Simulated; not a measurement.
# Ni3Se2: relaxation and properties, part 2 of 4

This session takes Ni3Se2 and sets out to relax cell and atoms, compute bands, density of states and charges and measure the bulk modulus from energies at several volumes.

DFT PBEsol, scalar-relativistic, plane waves, PAW. The steps go on from the part before.

### 3 Full relaxation

The COD entry's cell or inner coordinates are ideal or old and differ from later refinements, so a difference from it is no clean test against experiment.

The input, input.yaml:

```yaml
crystal:
  lattice:
    - [3.015090797, 1.7407634833, 2.4200351199]
    - [-3.015090797, 1.7407634833, 2.4200351199]
    - [0.0, -3.4815269665, 2.4200351199]
  atoms:
    - { symbol: Ni, position: [0.5, 0.25, 0.75] }
    - { symbol: Ni, position: [0.75, 0.5, 0.25] }
    - { symbol: Ni, position: [0.25, 0.75, 0.5] }
    - { symbol: Se, position: [0.25, 0.25, 0.25] }
    - { symbol: Se, position: [0.75, 0.75, 0.75] }
basis:
  ecutwfc: 420
kpoints:
  mp_grid: { grid: [12, 12, 12] }
hamiltonian:
  xc: pbesol
scf:
  occupations: { method: gaussian, width: 0.1 }
output:
  forces: true
  stress: true
  eigenvalues: true
relax:
  adjacent_minimum: "off"
  f_tol: 0.005
  max_steps: 80
  cell: { stress_tol: 0.05 }
```

Run with:

```bash
> dft run input.yaml --threads 1 --pin off --max-ram 2560MiB --backend cpu --events-out ev --progress --plain --runs-dir out
```

Log:

```text
Warning: RAYON_NUM_THREADS=1 ignored (pool sized by the plan → 1); use --threads N
Engine: dft, aarch64-unknown-linux-gnu
Pseudopotentials: kind: paw
Pseudopotential: Ni, paw, valence charge 18, recommended cutoff 420 eV (normal), Ni.paw
Pseudopotential: Se, paw, valence charge 16, recommended cutoff 420 eV (normal), Se.paw
Functional definition: PBEsol
  exchange = pbesol_x
  correlation = pbesol_c
Crystal: 5 atoms, lattice volume = 76.210 Å³
Basis set: ecut = 420 eV, 1485 PW (Γ), exchange–correlation on 60×60×60 points (8 copies of the dense FFT grid, shifted against one another)
Bands: 52, of which v1, the nominal top of the filled ones, is band 43 counted from 1 (42 counted from 0)
Symmetry: 6 space group operations
Space group: R32 (ITA 155), of the structure as read, at distance tolerance 4.2e-5 Å
k-points: 189 of 1728 (time reversal used)
Non-local potential: Ni, projectors of the file, l = 0: 3, l = 1: 2, l = 2: 3, l = 3: 1
Non-local potential: Se, projectors of the file, l = 0: 2, l = 1: 2, l = 2: 3, l = 3: 1
PAW form: soft (Blöchl's): semilocal exchange-correlation on the pseudo side does not see the compensation charge
PAW frozen core: Ni, regenerated for the run's functional, and the local potential with it (the file was generated under x = pbe(κ = 0.804, μ = 0.2195149727645171), c = pbe(β = 0.06672455060314922))
PAW frozen core: Se, regenerated for the run's functional, and the local potential with it (the file was generated under x = pbe(κ = 0.804, μ = 0.2195149727645171), c = pbe(β = 0.06672455060314922))
PAW one-centre angular grid: Ni, 590 points (default); XC on 64 Gauss nodes
PAW one-centre angular grid: Se, 590 points (default); XC on 64 Gauss nodes
Initial density: superposition of atomic densities (neutral atoms: chi_scale 0, normalization atom), corrected by the library's trained network
Initial wavefunctions: pseudopotential atomic-orbital guess
Functional: x = pbesol(κ = 0.804, μ = 0.12345679012345678), c = pbesol(β = 0.046)
SCF iter   1: F=—  HF=-28264.810468 eV  |F-HF|=—  |Δ(HF+E_count)|=         —  Δρ=1.76e-2  dr2=1.26e-1  ethr=1.77e-3  ⟨swp⟩=5.6  Hψ=34831  notcnv=0  defer=63
preconditioner: auto → LDOS  [metal: Δε(μ)=0.005 eV  Ē_g=8.707 eV  σ=0.100 eV  W_gap=0.03  n_scr=26 (ndim 8)  ℏωp=27.6 eV  f_vac=0.045  D(μ)=2.09/eV (n_scr^D=18)  β→1.0]
SCF iter   2: F=—  HF=-28264.869734 eV  |F-HF|=—  |Δ(HF+E_count)|=   5.93e-2  Δρ=3.18e-2  dr2=4.22e-1  ethr=1.46e-4  ⟨swp⟩=2.7  Hψ=20882  notcnv=0  defer=514
SCF iter   3: F=—  HF=-28264.787343 eV  |F-HF|=—  |Δ(HF+E_count)|=   8.24e-2  Δρ=3.79e-3  dr2=6.60e-3  ethr=1.46e-4  ⟨swp⟩=2.1  Hψ=18663  notcnv=0  defer=514
SCF iter   4: F=—  HF=-28264.786310 eV  |F-HF|=—  |Δ(HF+E_count)|=   1.03e-3  Δρ=8.80e-4  dr2=3.33e-4  ethr=7.68e-6  ⟨swp⟩=1.4  Hψ=11950  notcnv=0  defer=512
SCF iter   5: F=—  HF=-28264.786240 eV  |F-HF|=—  |Δ(HF+E_count)|=   7.01e-5  Δρ=6.42e-5  dr2=2.28e-6  ethr=3.88e-7  ⟨swp⟩=2.4  Hψ=16361  notcnv=0  defer=512
SCF iter   6: F=—  HF=-28264.786254 eV  |F-HF|=—  |Δ(HF+E_count)|=   1.43e-5  Δρ=2.56e-5  dr2=3.27e-7  ethr=2.65e-9  ⟨swp⟩=2.0  Hψ=16898  notcnv=0  defer=512
SCF iter   7: F=-28264.786254 eV  HF=-28264.786254 eV  |F-HF|=5.23e-8  |Δ(HF+E_count)|=   1.36e-9  Δρ=1.14e-5  dr2=5.85e-8  ethr=1.16e-10  ⟨swp⟩=9.0  Hψ=44672  notcnv=0
SCF 1 converged in 7 iterations: F = -28264.786254 eV  dr2 = 5.85e-8
relax step   1: F+E_penalty+E_count = -28264.78625399 eV  Δ(F+E_penalty+E_count) = +0.000e0 eV  max|allowed force component| = 2.974e-1 eV/Å  Δτ_max = 0.0000 Å  P = -4.616 GPa  Ω = 76.210 Å³  (7 SCF iters, dr2 threshold 1.00e-7 eV, accepted)
Crystal: 5 atoms, lattice volume = 73.791 Å³
Basis set: ecut = 420 eV, 1405 PW (Γ), exchange–correlation on 60×60×60 points (8 copies of the dense FFT grid, shifted against one another)
Initial density: handed on by an earlier stage of this run
Initial wavefunctions: those handed on with the density
iter 1 solved again at ethr=7.97e-5 eV; its pass at ethr=3.10e-3 eV (dr2=6.85e-2 eV) is discarded
SCF iter   1: F=—  HF=-28264.867837 eV  |F-HF|=—  |Δ(HF+E_count)|=         —  Δρ=7.78e-3  dr2=6.80e-2  ethr=7.97e-5  ⟨swp⟩=1.9  Hψ=41526  notcnv=0
preconditioner: auto → LDOS  [metal: Δε(μ)=0.006 eV  Ē_g=8.943 eV  σ=0.100 eV  W_gap=0.04  n_scr=26 (ndim 8)  ℏωp=28.0 eV  f_vac=0.026  D(μ)=2.06/eV (n_scr^D=18)  β→1.0]
SCF iter   2: F=—  HF=-28264.869210 eV  |F-HF|=—  |Δ(HF+E_count)|=   1.37e-3  Δρ=7.17e-3  dr2=6.64e-2  ethr=7.91e-5  ⟨swp⟩=2.2  Hψ=17432  notcnv=0
SCF iter   3: F=—  HF=-28264.851294 eV  |F-HF|=—  |Δ(HF+E_count)|=   1.79e-2  Δρ=6.56e-4  dr2=2.36e-4  ethr=7.73e-5  ⟨swp⟩=2.0  Hψ=15144  notcnv=0  defer=5
SCF iter   4: F=—  HF=-28264.851279 eV  |F-HF|=—  |Δ(HF+E_count)|=   1.51e-5  Δρ=4.33e-4  dr2=8.07e-5  ethr=2.74e-7  ⟨swp⟩=2.0  Hψ=17982  notcnv=0  defer=5
SCF iter   5: F=—  HF=-28264.851277 eV  |F-HF|=—  |Δ(HF+E_count)|=   1.89e-6  Δρ=2.40e-4  dr2=2.55e-5  ethr=9.38e-8  ⟨swp⟩=3.0  Hψ=18154  notcnv=0  defer=5
SCF iter   6: F=—  HF=-28264.851270 eV  |F-HF|=—  |Δ(HF+E_count)|=   6.96e-6  Δρ=4.31e-5  dr2=1.11e-6  ethr=2.97e-8  ⟨swp⟩=2.0  Hψ=13366  notcnv=0  defer=5
SCF iter   7: F=-28264.851270 eV  HF=-28264.851270 eV  |F-HF|=3.13e-9  |Δ(HF+E_count)|=   9.93e-8  Δρ=6.53e-6  dr2=1.76e-8  ethr=5.81e-10  ⟨swp⟩=6.0  Hψ=42299  notcnv=0
SCF 2 converged in 7 iterations: F = -28264.851270 eV  dr2 = 1.76e-8
relax step   2: F+E_penalty+E_count = -28264.85126986 eV  Δ(F+E_penalty+E_count) = -6.502e-2 eV  max|allowed force component| = 1.773e-1 eV/Å  Δτ_max = 0.0450 Å  P = -1.703 GPa  Ω = 73.791 Å³  energy of the carried Pulay correction = +5.450e-4 eV  (7 SCF iters, dr2 threshold 5.00e-7 eV, accepted)
Crystal: 5 atoms, lattice volume = 72.295 Å³
Basis set: ecut = 420 eV, 1375 PW (Γ), exchange–correlation on 60×60×60 points (8 copies of the dense FFT grid, shifted against one another)
iter 1 solved again at ethr=2.69e-5 eV; its pass at ethr=3.10e-3 eV (dr2=2.31e-2 eV) is discarded
SCF iter   1: F=—  HF=-28264.870526 eV  |F-HF|=—  |Δ(HF+E_count)|=         —  Δρ=4.70e-3  dr2=2.41e-2  ethr=2.69e-5  ⟨swp⟩=1.2  Hψ=43566  notcnv=0
preconditioner: auto → LDOS  [metal: Δε(μ)=0.011 eV  Ē_g=9.036 eV  σ=0.100 eV  W_gap=0.06  n_scr=26 (ndim 8)  ℏωp=28.3 eV  f_vac=0.022  D(μ)=2.05/eV (n_scr^D=18)  β→1.0]
SCF iter   2: F=—  HF=-28264.870907 eV  |F-HF|=—  |Δ(HF+E_count)|=   3.82e-4  Δρ=4.18e-3  dr2=2.30e-2  ethr=2.69e-5  ⟨swp⟩=2.0  Hψ=17389  notcnv=0
SCF iter   3: F=—  HF=-28264.864647 eV  |F-HF|=—  |Δ(HF+E_count)|=   6.26e-3  Δρ=3.14e-4  dr2=3.34e-5  ethr=2.67e-5  ⟨swp⟩=2.0  Hψ=14993  notcnv=0
SCF iter   4: F=—  HF=-28264.864644 eV  |F-HF|=—  |Δ(HF+E_count)|=   3.15e-6  Δρ=1.93e-4  dr2=1.67e-5  ethr=3.88e-8  ⟨swp⟩=2.0  Hψ=17962  notcnv=0
SCF iter   5: F=—  HF=-28264.864644 eV  |F-HF|=—  |Δ(HF+E_count)|=   5.00e-7  Δρ=1.28e-4  dr2=6.70e-6  ethr=1.95e-8  ⟨swp⟩=3.0  Hψ=18109  notcnv=0
SCF iter   6: F=—  HF=-28264.864643 eV  |F-HF|=—  |Δ(HF+E_count)|=   1.79e-6  Δρ=3.47e-5  dr2=5.68e-7  ethr=7.79e-9  ⟨swp⟩=3.0  Hψ=18604  notcnv=0
SCF iter   7: F=-28264.864642 eV  HF=-28264.864642 eV  |F-HF|=2.22e-10  |Δ(HF+E_count)|=   6.48e-8  Δρ=3.74e-6  dr2=4.28e-9  ethr=5.81e-10  ⟨swp⟩=5.3  Hψ=41633  notcnv=0
SCF 3 converged in 7 iterations: F = -28264.864642 eV  dr2 = 4.28e-9
relax step   3: F+E_penalty+E_count = -28264.86464247 eV  Δ(F+E_penalty+E_count) = -1.337e-2 eV  max|allowed force component| = 3.481e-2 eV/Å  Δτ_max = 0.0280 Å  P = +0.368 GPa  Ω = 72.295 Å³  energy of the carried Pulay correction = +8.909e-4 eV  (7 SCF iters, dr2 threshold 5.00e-7 eV, accepted)
Crystal: 5 atoms, lattice volume = 72.513 Å³
iter 1 solved again at ethr=2.66e-7 eV; its pass at ethr=3.10e-3 eV (dr2=2.29e-4 eV) is discarded
SCF iter   1: F=—  HF=-28264.864970 eV  |F-HF|=—  |Δ(HF+E_count)|=         —  Δρ=6.14e-4  dr2=2.65e-4  ethr=2.66e-7  ⟨swp⟩=2.0  Hψ=40249  notcnv=0
preconditioner: auto → LDOS  [metal: Δε(μ)=0.004 eV  Ē_g=8.991 eV  σ=0.100 eV  W_gap=0.02  n_scr=26 (ndim 8)  ℏωp=28.3 eV  f_vac=0.024  D(μ)=2.08/eV (n_scr^D=18)  β→1.0]
SCF iter   2: F=—  HF=-28264.864940 eV  |F-HF|=—  |Δ(HF+E_count)|=   3.04e-5  Δρ=6.19e-4  dr2=1.73e-4  ethr=2.66e-7  ⟨swp⟩=2.0  Hψ=13434  notcnv=0
SCF iter   3: F=—  HF=-28264.864921 eV  |F-HF|=—  |Δ(HF+E_count)|=   1.91e-5  Δρ=3.08e-4  dr2=3.83e-5  ethr=2.02e-7  ⟨swp⟩=2.0  Hψ=12762  notcnv=0
SCF iter   4: F=—  HF=-28264.864913 eV  |F-HF|=—  |Δ(HF+E_count)|=   7.52e-6  Δρ=5.09e-5  dr2=9.84e-7  ethr=4.45e-8  ⟨swp⟩=2.0  Hψ=12285  notcnv=0
SCF iter   5: F=-28264.864913 eV  HF=-28264.864913 eV  |F-HF|=1.18e-8  |Δ(HF+E_count)|=   1.81e-7  Δρ=3.64e-6  dr2=5.86e-9  ethr=5.81e-10  ⟨swp⟩=6.0  Hψ=44611  notcnv=0
SCF 4 converged in 5 iterations: F = -28264.864913 eV  dr2 = 5.86e-9
relax step   4: F+E_penalty+E_count = -28264.86491329 eV  Δ(F+E_penalty+E_count) = -2.708e-4 eV  max|allowed force component| = 2.603e-2 eV/Å  Δτ_max = 0.0028 Å  P = -0.156 GPa  Ω = 72.513 Å³  energy of the carried Pulay correction = +8.401e-4 eV  (5 SCF iters, dr2 threshold 5.00e-7 eV, accepted)
Crystal: 5 atoms, lattice volume = 72.470 Å³
iter 1 solved again at ethr=5.16e-8 eV; its pass at ethr=3.10e-3 eV (dr2=4.44e-5 eV) is discarded
SCF iter   1: F=—  HF=-28264.865030 eV  |F-HF|=—  |Δ(HF+E_count)|=         —  Δρ=2.92e-4  dr2=4.66e-5  ethr=5.16e-8  ⟨swp⟩=2.0  Hψ=39642  notcnv=0
preconditioner: auto → LDOS  [metal: Δε(μ)=0.005 eV  Ē_g=9.001 eV  σ=0.100 eV  W_gap=0.03  n_scr=26 (ndim 8)  ℏωp=28.3 eV  f_vac=0.024  D(μ)=2.07/eV (n_scr^D=18)  β→1.0]
SCF iter   2: F=—  HF=-28264.865032 eV  |F-HF|=—  |Δ(HF+E_count)|=   1.51e-6  Δρ=2.21e-4  dr2=6.42e-5  ethr=5.16e-8  ⟨swp⟩=2.0  Hψ=15738  notcnv=0
SCF iter   3: F=—  HF=-28264.865010 eV  |F-HF|=—  |Δ(HF+E_count)|=   2.16e-5  Δρ=7.27e-5  dr2=2.48e-6  ethr=5.16e-8  ⟨swp⟩=2.0  Hψ=15703  notcnv=0
SCF iter   4: F=—  HF=-28264.865009 eV  |F-HF|=—  |Δ(HF+E_count)|=   5.92e-7  Δρ=4.37e-5  dr2=8.08e-7  ethr=2.88e-9  ⟨swp⟩=2.0  Hψ=16734  notcnv=0
SCF iter   5: F=-28264.865009 eV  HF=-28264.865009 eV  |F-HF|=2.36e-8  |Δ(HF+E_count)|=   1.29e-7  Δρ=7.81e-6  dr2=2.56e-8  ethr=7.18e-11  ⟨swp⟩=4.0  Hψ=42520  notcnv=0
SCF 5 converged in 5 iterations: F = -28264.865009 eV  dr2 = 2.56e-8
relax step   5: F+E_penalty+E_count = -28264.86500929 eV  Δ(F+E_penalty+E_count) = -9.600e-5 eV  max|allowed force component| = 5.108e-4 eV/Å  Δτ_max = 0.0028 Å  P = +0.000 GPa  Ω = 72.470 Å³  energy of the carried Pulay correction = +8.502e-4 eV  (5 SCF iters, dr2 threshold 6.17e-8 eV, accepted)
Initial wavefunctions: pseudopotential atomic-orbital guess (no wavefunctions were taken with the density)
iter 1 solved again at ethr=1.31e-7 eV; its pass at ethr=3.10e-3 eV (dr2=1.12e-4 eV) is discarded
SCF iter   1: F=—  HF=-28264.864078 eV  |F-HF|=—  |Δ(HF+E_count)|=         —  Δρ=5.91e-5  dr2=3.77e-7  ethr=1.31e-7  ⟨swp⟩=3.3  Hψ=60614  notcnv=0
preconditioner: auto → LDOS  [metal: Δε(μ)=0.005 eV  Ē_g=9.001 eV  σ=0.100 eV  W_gap=0.03  n_scr=26 (ndim 8)  ℏωp=28.3 eV  f_vac=0.026  D(μ)=2.07/eV (n_scr^D=18)  β→1.0]
SCF iter   2: F=—  HF=-28264.864071 eV  |F-HF|=—  |Δ(HF+E_count)|=   6.84e-6  Δρ=2.07e-4  dr2=1.90e-5  ethr=4.39e-10  ⟨swp⟩=3.1  Hψ=25083  notcnv=0
SCF iter   3: F=—  HF=-28264.864068 eV  |F-HF|=—  |Δ(HF+E_count)|=   2.98e-6  Δρ=6.96e-5  dr2=1.80e-6  ethr=4.39e-10  ⟨swp⟩=3.0  Hψ=20497  notcnv=0
SCF iter   4: F=—  HF=-28264.864068 eV  |F-HF|=—  |Δ(HF+E_count)|=   3.64e-7  Δρ=4.05e-6  dr2=1.35e-8  ethr=4.39e-10  ⟨swp⟩=2.0  Hψ=17976  notcnv=0
SCF iter   5: F=—  HF=-28264.864068 eV  |F-HF|=—  |Δ(HF+E_count)|=   3.20e-9  Δρ=1.45e-6  dr2=3.36e-9  ethr=1.57e-11  ⟨swp⟩=2.0  Hψ=15714  notcnv=0
SCF iter   6: F=—  HF=-28264.864068 eV  |F-HF|=—  |Δ(HF+E_count)|=   1.11e-9  Δρ=5.38e-7  dr2=1.94e-10  ethr=3.91e-12  ⟨swp⟩=2.0  Hψ=13383  notcnv=0
SCF iter   7: F=-28264.864068 eV  HF=-28264.864068 eV  |F-HF|=3.64e-12  |Δ(HF+E_count)|=  2.91e-11  Δρ=8.09e-8  dr2=5.63e-12  ethr=1.00e-12  ⟨swp⟩=5.0  Hψ=38730  notcnv=0
SCF 6 converged in 7 iterations: F = -28264.864068 eV  dr2 = 5.63e-12
relax step   6: F+E_penalty+E_count = -28264.86406793 eV  Δ(F+E_penalty+E_count) = +9.414e-4 eV  max|allowed force component| = 5.705e-4 eV/Å  Δτ_max = 0.0000 Å  P = +0.012 GPa  Ω = 72.470 Å³  stress off target by 1.40e-2 GPa  SCF on the basis re-selected at this cell (its energy is not comparable with the rows above)  (7 SCF iters)
basis re-selected at this cell: Δ(F+E_penalty+E_count) = +9.414e-4 eV, ΔP = +0.012 GPa vs the last step (what re-selecting the basis moved, of the pressure what is left beyond the Pulay correction that the steps carried, after the strain that the cell walked since its last selection, with what the two solves' SCF thresholds leave and, on support functions, any second-order correction that the steps lacked; it is no measure of the basis error at this ecutwfc). This SCF's stress stands 1.40e-2 GPa from its target on what of the cell is left free (relax.cell.stress_tol is 5.00e-2 GPa) and its largest allowed force component is 5.70e-4 eV/Å (relax.f_tol is 5.00e-3 eV/Å): within both
SCF converged after 7 iterations
Free energy (F): -28264.864068 eV
Harris-Foulkes:  -28264.864068 eV  (|F-HF|=3.64e-12)
Internal energy: -28264.853711 eV  (E = F + TS)
E sigma→0 (E₀):  -28264.858889 eV
Entropy (-TS):   -0.010357 eV (-2.071 meV/atom)
Fermi energy:    14.604267 eV
--- Per-component energies (eV) ---
  E_band       = -1646.091104
  E_kinetic    = 1094.688497
  E_local      = -16549.171307  (includes V_loc(G=0)·N_el)
  E_nonlocal   = 743.406331
  E_hartree    = 7377.261120
  E_xc         = -461.137840
  E_vxc        = -525.806108  (∫ρ·V_xc dr)
  E_paw        = -8536.587305  (= ΣΔE_a)
  E_vpaw       = -1163.731104  (= ΣTr[D̂ρ^β])
  E_aug_tail   = 0.000415  (compensation charges beyond the density's cutoff)
  E_ewald      = -11935.922389
  E_core_change = 2.608767  (= ΣΔE_core)
  E_smearing   = -0.010357  (= −TS)
  E_closure    = 0.000000  (closes the sum)
  Σ components = -28264.864068   (vs F -28264.864068, Δ=0.00e0)
--- Forces (eV/Å), atoms counted from 1 ---
  atom   1  Ni    -0.00018442     0.00031943    -0.00000000
  atom   2  Ni    -0.00018442    -0.00031943     0.00000000
  atom   3  Ni     0.00036884     0.00000000     0.00000000
  atom   4  Se    -0.00000000    -0.00000000    -0.00057048
  atom   5  Se    -0.00000000     0.00000000     0.00057048
  max |Σ_I F_I| component: 1.06e-16 eV/Å
--- Stress (GPa, compression-positive) ---
        0.014026       0.000000       0.000000
        0.000000       0.014026      -0.000000
        0.000000      -0.000000       0.007997
  P = ⅓ Tr σ = 0.0120 GPa (0.120 kbar)
--- Band table (eV; the first three rows and the last of 189) ---
  k-point 0: bands = ["-88.2952", "-88.2815", "-88.2815", "-48.9884", "-48.9884", "-48.9680", "-48.9212", "-48.9040", "-48.9040", "-48.6813", "-48.6813", "-48.6592", "-34.1875", "-34.1858", "-34.1829", "-34.1829", "-34.1824", "-34.1824", "-34.1720", "-34.1720", "-34.1713", "-34.1713", "-1.1098", "0.8641", "8.7864", "8.9183", "8.9183", "10.0481", "10.0481", "10.4337", "11.4182", "12.3599", "12.3599", "12.4895", "12.4895", "12.5235", "12.9485", "12.9485", "13.4436", "13.6355", "13.6355", "14.0116", "15.7435", "15.7435", "16.4018", "16.4460", "16.8138", "16.8138", "21.8230", "22.3030", "22.3030", "23.4256"]
  k-point 1: bands = ["-88.2951", "-88.2823", "-88.2809", "-48.9939", "-48.9823", "-48.9679", "-48.9217", "-48.9046", "-48.9035", "-48.6816", "-48.6809", "-48.6593", "-34.1875", "-34.1858", "-34.1829", "-34.1829", "-34.1824", "-34.1824", "-34.1721", "-34.1720", "-34.1713", "-34.1713", "-1.0729", "0.8411", "8.7585", "8.8847", "8.9588", "9.9322", "10.0924", "10.3927", "11.4322", "12.2616", "12.3467", "12.4612", "12.5154", "12.6174", "12.9187", "13.0189", "13.4407", "13.5757", "13.6465", "14.0532", "15.5536", "15.7914", "16.2074", "16.6245", "16.7502", "17.2817", "21.7687", "22.1108", "22.4959", "23.0601"]
  k-point 2: bands = ["-88.2947", "-88.2832", "-88.2804", "-48.9987", "-48.9762", "-48.9672", "-48.9234", "-48.9053", "-48.9034", "-48.6818", "-48.6803", "-48.6595", "-34.1875", "-34.1859", "-34.1829", "-34.1828", "-34.1825", "-34.1824", "-34.1721", "-34.1720", "-34.1714", "-34.1713", "-0.9646", "0.7699", "8.6067", "8.9346", "9.0228", "9.7047", "10.1018", "10.3122", "11.4671", "12.1404", "12.2942", "12.4668", "12.5892", "12.6916", "12.9532", "13.0894", "13.4336", "13.5099", "13.6178", "14.0815", "15.1358", "15.7923", "16.0691", "16.8233", "17.1291", "17.9754", "21.5761", "21.8694", "22.4371", "22.8079"]
  k-point 188: bands = ["-88.2862", "-88.2862", "-88.2859", "-49.0116", "-48.9640", "-48.9412", "-48.9412", "-48.9102", "-48.9102", "-48.6775", "-48.6775", "-48.6635", "-34.1874", "-34.1870", "-34.1826", "-34.1826", "-34.1824", "-34.1824", "-34.1720", "-34.1720", "-34.1718", "-34.1718", "0.4625", "0.4664", "8.2151", "8.4695", "8.4695", "8.9766", "8.9766", "9.2236", "11.7634", "11.7634", "12.0345", "12.5558", "12.5558", "12.6602", "12.8322", "12.8322", "13.2777", "13.2777", "13.4297", "13.8250", "13.8250", "14.0089", "14.1359", "21.8735", "21.8735", "21.8925", "23.0783", "23.0783", "23.2670", "25.7968"]
--- Relaxed structure (5 steps of the walk, 5 accepted, 1 SCFs on fresh bases) ---
  F+E_penalty+E_count = -28264.86406793 eV   max|allowed force component| = 5.705e-4 eV/Å   (the final SCF, on the basis selected at the relaxed cell)
  cell:  # Å, volume = 72.4698 Å³
    - [2.968213253652532, 1.7136987210248573, 2.3745208999268974]
    - [-2.968213253652532, 1.7136987210248573, 2.3745208999268974]
    - [3.076800015954155e-18, -3.4273974420006548, 2.374520899962304]
  atoms:
    - { symbol: Ni, position: [0.5000000000000001, 0.25275605942544127, 0.7472439405745589] }
    - { symbol: Ni, position: [0.7472439405745588, 0.5, 0.2527560594254412] }
    - { symbol: Ni, position: [0.2527560594254412, 0.7472439405745589, 0.5000000000000001] }
    - { symbol: Se, position: [0.23994317928979947, 0.23994317928979947, 0.2399431792897995] }
    - { symbol: Se, position: [0.7600568207102005, 0.7600568207102005, 0.7600568207102008] }
```

Wall time 7.6 min (1 thread of Arm Neoverse V2, shared host); peak memory 0.76 GiB.

Step by step:

```
step  energy from step 1 (eV/cell)  largest force component (eV/Å)  pressure (GPa)  volume (Å³)
   1                        0.0000                          0.2974           -4.62        76.21
   2                       -0.0650                          0.1773           -1.70        73.79
   3                       -0.0784                          0.0348            0.37        72.30
   4                       -0.0787                          0.0260           -0.16        72.51
   5                       -0.0788                          0.0005            0.00        72.47
   6                       -0.0778                          0.0006            0.01        72.47
```

Step 1 is the start. Step 6 repeats the geometry before it on a plane-wave basis chosen anew for that cell, so its energy need not be comparable with the rows above.

Lengths and angles in the start's conventional setting:

|  | before | after | change |
| --- | --- | --- | --- |
| a (Å) | 6.030 | 5.936 | -1.6 % |
| b (Å) | 6.030 | 5.936 | -1.6 % |
| c (Å) | 7.260 | 7.124 | -1.9 % |
| volume (Å³/atom) | 15.24 | 14.49 | -4.9 % |
| shortest distance (Å) | 2.359 | 2.337 | -1.0 % |
| space group (0.01 Å) | R32 | R32 | same |

The run keeps the 6 symmetry operations of the start, so it could not have lowered the symmetry.

(Continued in part 3 of 4.)
